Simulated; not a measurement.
# C6H12O: one molecule under many settings, part 2 of 2

Gaussian basis; the settings change from run to run. Earlier steps stand in the parts before.

**9. PBEsol/def2-SVPD**

Options: charge -1, multiplicity 2, atoms shaken by 0.15 Å, D4 dispersion, the search for lower states set to off.

Contents of in.yaml:

```yaml
crystal:
  periodic: [false, false, false]
  atoms:
    - {symbol: O, position_ang: [0.167785, -1.793432, -1.749045]}
    - {symbol: C, position_ang: [0.221368, -1.138874, -0.351080]}
    - {symbol: C, position_ang: [1.304803, -0.092923, -0.576322]}
    - {symbol: C, position_ang: [0.945642, 1.129910, -0.638423]}
    - {symbol: C, position_ang: [-0.407186, 1.720371, 0.277138]}
    - {symbol: C, position_ang: [-0.672247, 0.393953, 1.177155]}
    - {symbol: C, position_ang: [-0.885603, -0.783785, 0.136363]}
    - {symbol: H, position_ang: [-0.689150, -2.439336, -1.576373]}
    - {symbol: H, position_ang: [0.522333, -2.033339, 0.399235]}
    - {symbol: H, position_ang: [2.110403, -0.313414, -0.911638]}
    - {symbol: H, position_ang: [1.755074, -0.094511, 0.568757]}
    - {symbol: H, position_ang: [1.667333, 1.789817, -0.751096]}
    - {symbol: H, position_ang: [0.021244, 1.121825, -1.524800]}
    - {symbol: H, position_ang: [0.298798, 2.412739, 1.264034]}
    - {symbol: H, position_ang: [-1.112905, 2.458756, 0.248177]}
    - {symbol: H, position_ang: [-1.864183, 0.461469, 1.680157]}
    - {symbol: H, position_ang: [-0.233973, 0.051615, 2.172808]}
    - {symbol: H, position_ang: [-1.542630, -1.451417, 0.617582]}
    - {symbol: H, position_ang: [-1.821157, -0.247483, -0.563259]}
basis:
  gaussian: {orbitals: def2-SVPD}
total_charge: -1
magnetization: {spin_polarized: true, initial_magnetization: 1}
hamiltonian: {xc: {name: PBEsol}, dispersion: d4}
scf: {lower_state_search: off}
```

Launch:

```
$ dft run in.yaml --threads 2 --pin off --events-out ev --progress --plain --max-ram 32768MiB --backend cpu
```

The program printed, shortened:

```text
Functional definition: PBEsol
  name "PBEsol"
  cite "Perdew et al., Phys. Rev. Lett. 100, 136406 (2008) doi:10.1103/PhysRevLett.100.136406"
  cite "Perdew, Burke & Ernzerhof, Phys. Rev. Lett. 77, 3865 (1996) doi:10.1103/PhysRevLett.77.3865"
  parent pbesol
[...]
1967 factors; their error is unknown
[...]
mean field -8402.65144532 eV, -308.7917450939 hartree, gradient 7.4e-6 eV, S^2 0.750947; 0 other end points of the search recorded, 0 dependent functions left out
reference -8402.65150283 eV, -308.7917472073 hartree; 29, 28 occupied and 210, 211 virtual orbitals, 1967 factors
Total energy: -8402.82985845 eV, -308.7983016553 hartree
Checks for a lower state left out: stability, starts, cluster_reference, orbital_swaps, neighbouring_geometries, increment
```

It took 6.5 s on 2 threads of AMD EPYC 7R13, shared host; peak memory 0.42 GiB.

⟨S²⟩ 0.751.

**10. CAM-B3LYP/def2-TZVP**

Set apart from the defaults: atoms shaken by 0.08 Å, D3(BJ) dispersion, high accuracy.

Contents of in.yaml:

```yaml
crystal:
  periodic: [false, false, false]
  atoms:
    - {symbol: O, position_ang: [0.225202, -1.766505, -1.451776]}
    - {symbol: C, position_ang: [0.224773, -1.391820, -0.299715]}
    - {symbol: C, position_ang: [1.148669, -0.025876, -0.425671]}
    - {symbol: C, position_ang: [0.647386, 1.076317, -0.476555]}
    - {symbol: C, position_ang: [-0.154686, 1.421585, 0.549796]}
    - {symbol: C, position_ang: [-0.905860, 0.224522, 1.222334]}
    - {symbol: C, position_ang: [-0.928742, -0.661591, 0.178818]}
    - {symbol: H, position_ang: [-0.671776, -2.443904, -1.523050]}
    - {symbol: H, position_ang: [0.730049, -1.806054, 0.579173]}
    - {symbol: H, position_ang: [1.978188, -0.410791, -1.198637]}
    - {symbol: H, position_ang: [2.024389, -0.040363, 0.564080]}
    - {symbol: H, position_ang: [1.473154, 1.862293, -0.907004]}
    - {symbol: H, position_ang: [0.169431, 1.025496, -1.587548]}
    - {symbol: H, position_ang: [0.401926, 2.056548, 1.376429]}
    - {symbol: H, position_ang: [-1.119219, 2.130655, 0.205533]}
    - {symbol: H, position_ang: [-1.818771, 0.638546, 1.688740]}
    - {symbol: H, position_ang: [-0.174174, -0.048464, 2.069794]}
    - {symbol: H, position_ang: [-1.663808, -1.594061, 0.592742]}
    - {symbol: H, position_ang: [-1.730026, -0.349927, -0.793357]}
basis:
  gaussian: {orbitals: def2-TZVP}
hamiltonian: {xc: {name: CAM-B3LYP}, dispersion: d3bj}
accuracy: high
output: {forces: true}
```

Launch:

```
$ dft run in.yaml --threads 2 --pin off --events-out ev --progress --plain --max-ram 32768MiB --backend cuda --devices 0, --max-vram 18GiB
```

The program printed, shortened:

```text
Functional definition: CAM-B3LYP
  name "CAM-B3LYP"
  cite "Yanai, Tew & Handy, Chem. Phys. Lett. 393, 51 (2004) doi:10.1016/j.cplett.2004.06.011"
  cite "Iikura, Tsuneda, Yanai & Hirao, J. Chem. Phys. 115, 3540 (2001) doi:10.1063/1.1383587"
  cite "Becke, Phys. Rev. A 38, 3098 (1988) doi:10.1103/PhysRevA.38.3098"
  cite "Lee, Yang & Parr, Phys. Rev. B 37, 785 (1988) doi:10.1103/PhysRevB.37.785"
  cite "Vosko, Wilk & Nusair, Can. J. Phys. 58, 1200 (1980) doi:10.1139/p80-159"
[...]
  # Exact exchange under (alpha + beta erf(omega r))/r, Becke's under what is left of 1/r.
[...]
5604 factors; integrals over basis functions are off by at most 1.5e-8 eV
670 factors; integrals over basis functions are off by at most 2.5e-9 eV
[...]
mean field -8454.84504842 eV, -310.7098246295 hartree, gradient 7.8e-8 eV, S^2 0.000000; 0 other end points of the search recorded, 0 dependent functions left out
[...]
Atom 9 at     1.978188    -0.410791    -1.198637 Å, force    -2.013488     1.385197     1.021336 eV/Å
Atom 10 at     2.024389    -0.040363     0.564080 Å, force    -2.322498    -0.274777    -1.786524 eV/Å
Atom 11 at     1.473154     1.862293    -0.907004 Å, force    -1.786628    -1.040603     1.765811 eV/Å
Atom 12 at     0.169431     1.025496    -1.587548 Å, force    -0.446881     0.590368     2.062167 eV/Å
Atom 13 at     0.401926     2.056548     1.376429 Å, force    -0.975972    -1.169450    -1.587407 eV/Å
Atom 14 at    -1.119219     2.130655     0.205533 Å, force     2.788914    -1.341933     0.654568 eV/Å
Atom 15 at    -1.818771     0.638546     1.688740 Å, force     0.302573    -0.859187    -0.500265 eV/Å
Atom 16 at    -0.174174    -0.048464     2.069794 Å, force    -1.386338    -0.361376    -1.042906 eV/Å
Atom 17 at    -1.663808    -1.594061     0.592742 Å, force     1.120743     1.653347    -1.010056 eV/Å
Atom 18 at    -1.730026    -0.349927    -0.793357 Å, force     2.692783    -0.324582     2.599242 eV/Å
Dipole moment:    -0.244626    -0.089202     0.077829 e Å
```

Wall time 15 s (1 × H100 (card shared with other runs) with 2 threads of AMD EPYC 7R13, shared host); peak host memory 1.4 GiB.

Largest force 23.406 eV/Å, dipole 1.31 D.

**11. All runs side by side**

```csv
level,charge,multiplicity,geometry,functions,energy (eV),time
revPBE/def2-mTZVP,0,1,"relaxed, point charge",174,-8465.839,3.1 s
BHLYP/cc-pVTZ,0,1,shaken,378,-8389.030,8 s
B97/STO-3G,0,1,relaxed,47,-8358.084,3.2 s
r2SCAN/def2-SVPD,0,1,relaxed,239,-8452.106,12 s
RPBE/cc-pVTZ-DK,0,1,relaxed,378,-8471.959,12 s
wB97/x2c-TZVPPall,0,1,relaxed,385,-8470.988,16 s
wPBEh/6-31G,0,1,"shaken, point charge",87,-8450.029,3.2 s
PBEsol/def2-SVPD,-1,2,shaken,239,-8402.830,6.5 s
CAM-B3LYP/def2-TZVP,0,1,shaken,289,-8455.201,15 s
```

**12. Results**

This closing draws on all 2 parts.

```
                                         quantity                     value
                                             runs                         9
                                         quickest  revPBE/def2-mTZVP, 3.1 s
                                          slowest   wB97/x2c-TZVPPall, 16 s
spread of total energies, same state and geometry                  113.9 eV
                  dipole, same state and geometry            1.25 to 1.55 D
```

**Reading.** wB97/x2c-TZVPPall took 5 times as long as revPBE/def2-mTZVP. The jobs differ in tasks and options as well as level. Total energies at one charge and spin differ by 114 eV between levels, so only differences within one level mean anything. At the PBE0-D4/def2-TZVP geometry and in the same state, runs without warnings or point charges leave forces up to 4.60 eV/Å (B97/STO-3G), against 201.7 eV/Å where the atoms were moved. At that geometry and state the dipole changes by 24 % between the lowest and highest value.
